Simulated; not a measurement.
# ErOs: one candidate of a structure search, part 2 of 2

Where does this trial cell of ErOs go when cell and atoms are let free?

DFT PBE, scalar-relativistic, plane waves, PAW; 4f electrons in the core of a trivalent norm-conserving potential. Earlier steps stand in the parts before.

## 4. Spin check on a coarse mesh

input.yaml reads:

```yaml
crystal:
  lattice:
    - [0.0, 2.823314124, 2.823314124]
    - [2.823314124, 0.0, 2.823314124]
    - [2.823314124, 2.823314124, 0.0]
  atoms:
    - { symbol: Er, position: [0.0, 0.0, 0.0] }
    - { symbol: Os, position: [0.5, 0.5, 0.5], spin: 1.0 }
basis:
  ecutwfc: 770
kpoints:
  mp_grid: { grid: [6, 6, 6] }
hamiltonian:
  xc: pbe
  pseudopotentials:
    kind: paw
    paw: { Er: "pseudopotentials/pbe/nc/lanthanide_3plus/Er.nc.paw" }
scf:
  occupations: { method: gaussian, width: 0.1 }
  lower_state_search: "off"
output:
  forces: true
  stress: true
  eigenvalues: true
  populations: true
magnetization:
  spin_polarized: true
```

Launch:

```console
> dft run input.yaml --threads 1 --pin off --max-ram 2560MiB --backend cpu --events-out ev --progress --plain --runs-dir out
```

Log, cut to the lines that bear on the results:

```text
[...]
SCF converged after 12 iterations
Magnetization: 0.9973 μB (13.9986 up, 13.0014 down)
Absolute magnetization: 1.1412 μB (∫|ρ↑−ρ↓|, with the PAW one-centre terms)
Spin contamination: 0.0178 ħ² per cell (⟨S²⟩ above its minimum at these occupations)
Per-site moments (μB) at R_I (Å): [(-0.029165725402126447, 1.16461707615), (0.9308567923524839, 1.16461707615)]
Free energy (F): -12611.466027 eV
[...]
E sigma→0 (E₀):  -12611.461847 eV
Entropy (-TS):   -0.008361 eV (-4.180 meV/atom)
Fermi energy:    13.701985 eV
[...]
--- Forces (eV/Å), atoms counted from 1 ---
  atom   1  Er    -0.00000000     0.00000000    -0.00000000
  atom   2  Os     0.00000000    -0.00000000     0.00000000
[...]
--- Stress (GPa, compression-positive) ---
        0.682888      -0.000000      -0.000000
        0.000000       0.682888      -0.000000
       -0.000000       0.000000       0.682888
  P = ⅓ Tr σ = 0.6829 GPa (6.829 kbar)
--- Band table (eV; the first three rows and the last of 32) ---
  k-point 0 ↑: bands = ["-71.0080", "-35.6557", "-30.5851", "-30.5851", "-30.5851", "-9.5081", "-9.5081", "-9.5081", "7.5988", "11.2825", "11.2825", "11.4141", "11.4141", "11.4141", "19.7467", "19.7467", "19.7467", "21.7640"]
[...]
--- Löwdin populations: 2 sites ---
  site symbol       q [e]    m [muB]
     0     Er     10.9263    -0.0918
     1     Os     15.9883     1.0980
  spilling = 0.003162 (of n_electrons = 27.000000)
```

Run time: 5.9 s. Hardware: 1 thread of Arm Neoverse V1, shared host; peak memory 0.37 GiB.

By site:

```csv
atom,moment in the atom's sphere (μB),Löwdin electrons
Er1,-0.03,10.93
Os2,0.93,15.99
```

The same cell is solved with trial moments on Os. The largest site moment that stays is 0.93 μB and the cell's total 1.00 μB. The workflow keeps spin only above 0.25 μB on a site, so spin is kept from here on.

## 5. Full relaxation

The end of the coarse run is made exact in the group found at a tolerance of 0.06 Å and reduced to its primitive cell.

Edit input.yaml of step 4 so:

```diff
@@ -7,3 +7,3 @@
     - { symbol: Er, position: [0.0, 0.0, 0.0] }
-    - { symbol: Os, position: [0.5, 0.5, 0.5], spin: 1.0 }
+    - { symbol: Os, position: [0.5, 0.5, 0.5], spin: 1.02 }
 basis:
@@ -11,3 +11,3 @@
 kpoints:
-  mp_grid: { grid: [6, 6, 6] }
+  mp_grid: { grid: [18, 18, 18] }
 hamiltonian:
@@ -19,3 +19,2 @@
   occupations: { method: gaussian, width: 0.1 }
-  lower_state_search: "off"
 output:
@@ -27 +26,6 @@
   spin_polarized: true
+relax:
+  adjacent_minimum: "off"
+  f_tol: 0.01
+  max_steps: 80
+  cell: { stress_tol: 0.05 }
```

Launch:

```console
> dft run input.yaml --threads 1 --pin off --max-ram 2560MiB --backend cpu --events-out ev --progress --plain --runs-dir out
```

Log, cut to the lines that bear on the results:

```text
Warning: RAYON_NUM_THREADS=1 ignored (pool sized by the plan → 1); use --threads N
Er: read from a norm-conserving record beside PAW files; such a site has no one-centre terms, and under a hybrid no exact exchange with its core (scaled_semilocal), whatever hamiltonian.pseudopotentials.frozen_core_exchange says
[...]
[... 4 set-up lines as earlier in the session ...]
[...]
Crystal: 2 atoms, lattice volume = 45.010 Å³
Basis set: ecut = 770 eV, 2133 PW (Γ), exchange–correlation on 80×80×80 points (8 copies of the dense FFT grid, shifted against one another)
Bands: 19, of which v1, the nominal top of the filled ones, is band 14 counted from 1 (13 counted from 0)
[... 1 set-up line as earlier in the session ...]
[...]
--- Band table (eV; the first three rows and the last of 390) ---
  k-point 0 ↑: bands = ["-71.1611", "-35.7901", "-30.7340", "-30.7340", "-30.7340", "-9.6374", "-9.6374", "-9.6374", "7.5035", "11.1703", "11.1703", "11.3134", "11.3134", "11.3134", "19.5875", "19.5875", "19.5875", "21.6463", "22.1891"]
[...]
--- Relaxed structure (3 steps of the walk, 2 accepted, 1 SCFs on fresh bases) ---
  F+E_penalty+E_count = -12611.47536763 eV   max|allowed force component| = 3.234e-29 eV/Å   (the final SCF, on the basis selected at the relaxed cell)
  cell:  # Å, volume = 45.3240 Å³
    - [-2.547686016447795e-34, 2.8298663143864085, 2.8298663143864085]
    - [2.8298663143864085, 0.0, 2.8298663143864085]
    - [2.8298663143864085, 2.8298663143864085, -4.0762976263164716e-34]
  atoms:
    - { symbol: Er, position: [7.472431990117345e-47, -7.407805551283897e-47, -7.585528258075878e-47] }
    - { symbol: Os, position: [0.5, 0.5, 0.5] }
--- Löwdin populations: 2 sites ---
  site symbol       q [e]    m [muB]
     0     Er     10.9289    -0.1151
     1     Os     15.9871     1.1188
  spilling = 0.003112 (of n_electrons = 27.000000)
```

Run time: 3.6 min. Hardware: 1 thread of Arm Neoverse V1, shared host; peak memory 0.87 GiB.

Step by step:

```
step  E - E(step 1) (eV/cell)  largest force component (eV/Å)  pressure (GPa)  volume (Å³)
   1                   0.0000                          0.0000            0.63        45.01
   2                   0.0006                          0.0000           -0.86        45.76
   3                  -0.0006                          0.0000           -0.01        45.32
   4                  -0.0006                          0.0000           -0.01        45.32
```

Step 1 is the start. Step 4 repeats the geometry before it on a plane-wave basis chosen anew for that cell, so its energy need not be comparable with the rows above. Step 2 was tried and not accepted.

Lengths and angles in the start's conventional setting:

|  | before | after | change |
| --- | --- | --- | --- |
| a (Å) | 5.647 | 5.660 | +0.2 % |
| b (Å) | 5.647 | 5.660 | +0.2 % |
| c (Å) | 5.647 | 5.660 | +0.2 % |
| volume (Å³/atom) | 22.50 | 22.66 | +0.7 % |
| shortest distance (Å) | 2.823 | 2.830 | +0.2 % |
| space group (0.01 Å) | Fm-3m | Fm-3m | same |

The run keeps the 48 symmetry operations of the start, so it could not have lowered the symmetry.

By site:

```csv
atom,moment in the atom's sphere (μB),Löwdin electrons
Er1,-0.04,10.93
Os2,0.94,15.99
```

## 6. Summary of results

The summary covers parts 1 to 2. Changes of volume or cell count from the first structure of part 1.

| quantity | value |
| --- | --- |
| symmetry at the end (tolerance 0.05 Å) | space group Fm-3m (No. 225) |
| conventional cell | a = 5.660 Å, b = 5.660 Å, c = 5.660 Å, α = 90.00°, β = 90.00°, γ = 90.00° |
| volume | 22.66 Å³/atom |
| energy over the elements | +0.74 eV/atom |
| gap on the mesh | none (metal) |
| total moment | 1.00 μB/cell |

**Reading.** The space group Fm-3m (No. 225) is kept, and the volume per atom grows by 15.0 % from the first guess. With a positive formation energy it can't be a ground state. No finished test with a distortion of lower symmetry is shown, so the end may be a saddle point. The runs treat Er, Os without spin-orbit coupling. The lanthanide's 4f electrons sit in the core of its potential, so it is trivalent by construction and shows no f bands or moments. Other magnetic orders were not searched.

